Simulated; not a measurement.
# InSnTe2 (R-3m): convergence with scf convergence dr2 threshold

Aim: find how far scf convergence dr2 threshold must go before the results for InSnTe2 settle, at LDA. This setting moves, with any that are tied to it; all else stays.

All numbers are computed with an electronic-structure code; they aren't measurements. Logs are shortened: lines on timing, memory, paths and dates and some standing lists are left out, and cuts for length are marked.

### 1 The structure

It takes space group R-3m (No. 166, trigonal). Conventional cell: a = 4.465 Å, b = 4.465 Å, c = 21.685 Å, α = 90.00°, β = 90.00°, γ = 120.00°. Around Te (site symmetry 3m) lie 3 In at 3.14 Å and 3 Sn at 3.16 Å. Sn (site symmetry -3m) has 6 Te at 3.16 Å as nearest neighbours. In (site symmetry -3m) has 6 Te at 3.14 Å as nearest neighbours.

The cell comes from a database or a generator and needn't be the stable form of this composition.

### 2 With scf convergence dr2 threshold 0.01

Contents of input.yaml:

```yaml
crystal:
  lattice:
    - [2.2324307581, 1.2888944991, 7.2283403841]
    - [-2.2324307581, 1.2888944991, 7.2283403841]
    - [0.0, -2.5777889983, 7.2283403841]
  atoms:
    - { symbol: Te, position: [0.25087721, 0.25087721, 0.25087721] }
    - { symbol: Te, position: [0.74912279, 0.74912279, 0.74912279] }
    - { symbol: Sn, position: [0.5, 0.5, 0.5] }
    - { symbol: In, position: [0.0, 0.0, 0.0] }
hamiltonian:
  xc: lda
  pseudopotentials: { kind: paw }
kpoints:
  mp_grid: { grid: [6, 6, 6] }
scf:
  occupations: { method: fermi_dirac, width: 0.1 }
  convergence: { dr2_threshold: 0.01 }
output:
  forces: true
  stress: true
  eigenvalues: true
```

Potentials or basis: built-in PAW.

Launch:

```sh
dft run input.yaml --threads 2 --pin off --max-ram 5632MiB --backend cpu --events-out ev --progress --plain --runs-dir out
```

Log:

```text
Warning: scf.convergence.dr2_threshold = 1e-2 eV is looser than this run's default, which is 1e-7 eV or tighter. The error in the forces grows as the threshold's square root, so leave the key out unless less accurate forces are enough
Warning: output.stress: scf.convergence.dr2_threshold = 1e-2 eV is looser than the 4e-10 eV advised for a printed stress (1e-10 eV for each atom of the cell: 4). What an SCF threshold leaves in a stress goes as its square root, and in the free energy as the threshold itself, and one threshold admits the most on a small cell: of the crystals measured, under no hybrid functional and no lock of the moments, on runs that ended without the residual-converged pass, on stresses that held no estimate of that error, the worst erred by over 100 MPa in a component at 1e-7 eV an atom and by under 5 at 1e-10. Set scf.convergence.dr2_threshold to 4e-10 eV or tighter. The threshold is an SCF's pass mark: one that does not reach it within its budget of iterations ends unconverged, or closes short of it on a stop that the run arms, and scf.convergence.dr2_threshold's page says what that costs each kind of run
Warning: RAYON_NUM_THREADS=2 ignored (pool sized by the plan → 2); use --threads N
basis.fft_grid_basis auto: the FFT boxes are laid along the combinations [[1, 0, -1], [0, 1, -1], [0, 0, 1]] of the cell's own vectors, 4.465, 4.465 and 7.674 Å long. The dense box has 30×30×54 points. Along the cell's own vectors, as sized, it would have 54×54×54, 3.24 times as many. Of the 12 symmetry operations that the crystal satisfies within crystal.symmetry.tolerance (time reversal apart; of a slab, those that keep its plane) the dense box along the cell's own vectors carries 12, and the one as laid loses 8 of those. basis.fft_grid_basis: typed keeps the cell's own vectors: state it where this run's energies or levels are differenced outside the engine with another run's, or held beside a run that keeps those vectors.
Engine: dft, aarch64-unknown-linux-gnu
Pseudopotentials: kind: paw
Pseudopotential: Te, paw, valence charge 16, recommended cutoff 420 eV (normal), Te.paw
Pseudopotential: Sn, paw, valence charge 14, recommended cutoff 420 eV (normal), Sn.paw
[... 56 lines left out ...]
  E_core_change = 2.066757  (= ΣΔE_core)
  E_smearing   = -0.056754  (= −TS)
  E_closure    = 0.000000  (closes the sum)
  Σ components = -24992.150060   (vs F -24992.150060, Δ=0.00e0)
--- Forces (eV/Å), atoms counted from 1 ---
  atom   1  Te     0.00000000     0.00000000    -0.03766819
  atom   2  Te     0.00000000    -0.00000000     0.03766819
  atom   3  Sn     0.00000000     0.00000000     0.00000000
  atom   4  In    -0.00000000     0.00000000     0.00000000
  max |Σ_I F_I| component: 4.21e-29 eV/Å
--- Stress (GPa, compression-positive) ---
       -2.680884       0.000000      -0.000000
        0.000000      -2.680884       0.000000
        0.000000       0.000000      -2.881237
  P = ⅓ Tr σ = -2.7477 GPa (-27.477 kbar)
--- Band table (eV; the first three rows and the last of 32) ---
  k-point 0: bands = ["-27.8998", "-27.8998", "-27.8998", "-27.8998", "-27.8956", "-27.8956", "-27.8946", "-27.8946", "-27.8931", "-27.8927", "-12.6901", "-12.6901", "-12.6810", "-12.6765", "-12.6765", "-5.6346", "-5.6346", "-5.6020", "-5.5897", "-5.5897", "-3.5792", "-2.4215", "1.3558", "5.2916", "7.1331", "7.1331", "7.2047", "7.4367", "7.4367", "9.4303", "9.9147", "10.0091", "10.0091", "13.1500", "13.2886", "13.2886"]
  k-point 1: bands = ["-27.8999", "-27.8997", "-27.8996", "-27.8996", "-27.8955", "-27.8955", "-27.8947", "-27.8946", "-27.8929", "-27.8926", "-12.6923", "-12.6894", "-12.6800", "-12.6767", "-12.6753", "-5.6545", "-5.6315", "-5.5983", "-5.5916", "-5.5869", "-3.3796", "-2.3059", "1.5547", "4.2567", "5.8468", "6.8450", "7.0540", "7.0591", "8.1291", "8.5627", "10.6460", "10.6890", "11.1839", "12.7264", "12.9015", "12.9766"]
  k-point 2: bands = ["-27.8999", "-27.8997", "-27.8993", "-27.8993", "-27.8954", "-27.8951", "-27.8950", "-27.8946", "-27.8926", "-27.8924", "-12.6969", "-12.6886", "-12.6796", "-12.6754", "-12.6722", "-5.6944", "-5.6282", "-5.5999", "-5.5854", "-5.5783", "-2.8427", "-2.1129", "1.7012", "3.2930", "4.4832", "6.3456", "6.5869", "6.6063", "7.3573", "8.0713", "11.1347", "11.5957", "12.0239", "12.5221", "12.8438", "13.5261"]
  k-point 31: bands = ["-27.8998", "-27.8998", "-27.8998", "-27.8998", "-27.8951", "-27.8951", "-27.8950", "-27.8950", "-27.8929", "-27.8929", "-12.6901", "-12.6901", "-12.6810", "-12.6765", "-12.6765", "-5.6345", "-5.6345", "-5.6016", "-5.5898", "-5.5898", "-3.1934", "-3.0163", "2.4013", "3.7345", "7.1756", "7.1756", "7.3015", "7.3015", "8.4089", "8.7520", "10.7339", "10.7339", "11.1861", "11.4333", "11.8775", "11.8775"]
```

Wall time 4.7 s (2 threads of Arm Neoverse V1, shared host); peak memory 0.45 GiB.

What came out:

```
Free energy            : -24992.1501 eV
Pressure               : -2.7 GPa
Largest force          : 0.038 eV/Å
Band gap on the k mesh : none (metal or under the smearing width)
```

### 3 With scf convergence dr2 threshold 0.001

Changes to input.yaml since step 2:

```diff
@@ -17,3 +17,3 @@
   occupations: { method: fermi_dirac, width: 0.1 }
-  convergence: { dr2_threshold: 0.01 }
+  convergence: { dr2_threshold: 0.001 }
 output:
```

Potentials or basis: built-in PAW.

Launch:

```sh
dft run input.yaml --threads 2 --pin off --max-ram 5632MiB --backend cpu --events-out ev --progress --plain --runs-dir out
```

Wall time 4.8 s (2 threads of Arm Neoverse V1, shared host); peak memory 0.45 GiB.

Results:

* Free energy: -24992.1501 eV
* Pressure: -2.7 GPa
* Largest force: 0.038 eV/Å
* Band gap on the k mesh: none (metal or under the smearing width)

### 4 With scf convergence dr2 threshold 0.0001

Changes to input.yaml since step 3:

```diff
@@ -17,3 +17,3 @@
   occupations: { method: fermi_dirac, width: 0.1 }
-  convergence: { dr2_threshold: 0.001 }
+  convergence: { dr2_threshold: 0.0001 }
 output:
```

Launch:

```sh
dft run input.yaml --threads 2 --pin off --max-ram 5632MiB --backend cpu --events-out ev --progress --plain --runs-dir out
```

Wall time 4.9 s (2 threads of Arm Neoverse V1, shared host); peak memory 0.45 GiB.

Results:

* Free energy: -24992.1501 eV
* Pressure: -2.7 GPa
* Largest force: 0.038 eV/Å
* Band gap on the k mesh: none (metal or under the smearing width)

### 5 With scf convergence dr2 threshold 1e-05

Changes to input.yaml since step 4:

```diff
@@ -17,3 +17,3 @@
   occupations: { method: fermi_dirac, width: 0.1 }
-  convergence: { dr2_threshold: 0.0001 }
+  convergence: { dr2_threshold: 1.0e-05 }
 output:
```

Launch:

```sh
dft run input.yaml --threads 2 --pin off --max-ram 5632MiB --backend cpu --events-out ev --progress --plain --runs-dir out
```

Run time: 4.9 s. Hardware: 2 threads of Arm Neoverse V1, shared host; peak memory 0.45 GiB.

What came out:

```yaml
Free_energy: -24992.1501 eV
Pressure: -2.7 GPa
Largest_force: 0.038 eV/Å
Band_gap_on_the_k_mesh: none (metal or under the smearing width)
```

### 6 With scf convergence dr2 threshold 1e-06

Changes to input.yaml since step 5:

```diff
@@ -17,3 +17,3 @@
   occupations: { method: fermi_dirac, width: 0.1 }
-  convergence: { dr2_threshold: 1.0e-05 }
+  convergence: { dr2_threshold: 1.0e-06 }
 output:
```

Potentials or basis: built-in PAW.

Launch:

```sh
dft run input.yaml --threads 2 --pin off --max-ram 5632MiB --backend cpu --events-out ev --progress --plain --runs-dir out
```

It took 4.8 s on 2 threads of Arm Neoverse V1, shared host; peak memory 0.45 GiB.

It converged, with:

* Free energy: -24992.1501 eV
* Pressure: -2.7 GPa
* Largest force: 0.038 eV/Å
* Band gap on the k mesh: none (metal or under the smearing width)

### 7 With scf convergence dr2 threshold 1e-07

Changes to input.yaml since step 6:

```diff
@@ -17,3 +17,3 @@
   occupations: { method: fermi_dirac, width: 0.1 }
-  convergence: { dr2_threshold: 1.0e-06 }
+  convergence: { dr2_threshold: 1.0e-07 }
 output:
```

Launch:

```sh
dft run input.yaml --threads 2 --pin off --max-ram 5632MiB --backend cpu --events-out ev --progress --plain --runs-dir out
```

It took 4.5 s on 2 threads of Arm Neoverse V1, shared host; peak memory 0.45 GiB.

Results (log left out):

| Item | Value |
| --- | --- |
| Free energy | -24992.1501 eV |
| Pressure | -2.7 GPa |
| Largest force | 0.038 eV/Å |
| Band gap on the k mesh | none (metal or under the smearing width) |

### 8 With scf convergence dr2 threshold 1e-09

Changes to input.yaml since step 7:

```diff
@@ -17,3 +17,3 @@
   occupations: { method: fermi_dirac, width: 0.1 }
-  convergence: { dr2_threshold: 1.0e-07 }
+  convergence: { dr2_threshold: 1.0e-09 }
 output:
```

Launch:

```sh
dft run input.yaml --threads 2 --pin off --max-ram 5632MiB --backend cpu --events-out ev --progress --plain --runs-dir out
```

Wall time 5.1 s (2 threads of Arm Neoverse V1, shared host); peak memory 0.45 GiB.

It converged, with:

```yaml
Free_energy: -24992.1501 eV
Pressure: -2.7 GPa
Largest_force: 0.038 eV/Å
Band_gap_on_the_k_mesh: none (metal or under the smearing width)
```

### 9 With scf convergence dr2 threshold 1e-11

Changes to input.yaml since step 8:

```diff
@@ -17,3 +17,3 @@
   occupations: { method: fermi_dirac, width: 0.1 }
-  convergence: { dr2_threshold: 1.0e-09 }
+  convergence: { dr2_threshold: 1.0e-11 }
 output:
```

Potentials or basis: built-in PAW.

Launch:

```sh
dft run input.yaml --threads 2 --pin off --max-ram 5632MiB --backend cpu --events-out ev --progress --plain --runs-dir out
```

Wall time 6.5 s (2 threads of Arm Neoverse V1, shared host); peak memory 0.45 GiB.

It converged, with:

```
Free energy            : -24992.1501 eV
Pressure               : -2.7 GPa
Largest force          : 0.038 eV/Å
Band gap on the k mesh : none (metal or under the smearing width)
```

### 10 Result

| scf convergence dr2 threshold | energy less the tightest run, at zero smearing (meV/atom) | SCF cycles | CPU time (s) | peak memory (GiB) |
| --- | --- | --- | --- | --- |
| 0.01 | 0.00 | 6 | 9.2 | 0.45 |
| 0.001 | 0.00 | 6 | 9.4 | 0.45 |
| 0.0001 | 0.00 | 6 | 9.5 | 0.45 |
| 1e-05 | 0.00 | 6 | 9.5 | 0.45 |
| 1e-06 | 0.00 | 6 | 9.3 | 0.45 |
| 1e-07 | 0.00 | 7 | 8.8 | 0.45 |
| 1e-09 | 0.00 | 9 | 9.8 | 0.45 |
| 1e-11 | 0.00 | 12 | 13 | 0.45 |

Against the tightest run, the energy stays within 1 meV/atom from 0.01 on. The tightest run that finished is the yardstick and may itself not be fully converged.

Caveats: the PAW data sets come from PBE, with cores solved anew for the run's functional, which leaves a small shift of forces and pressure.
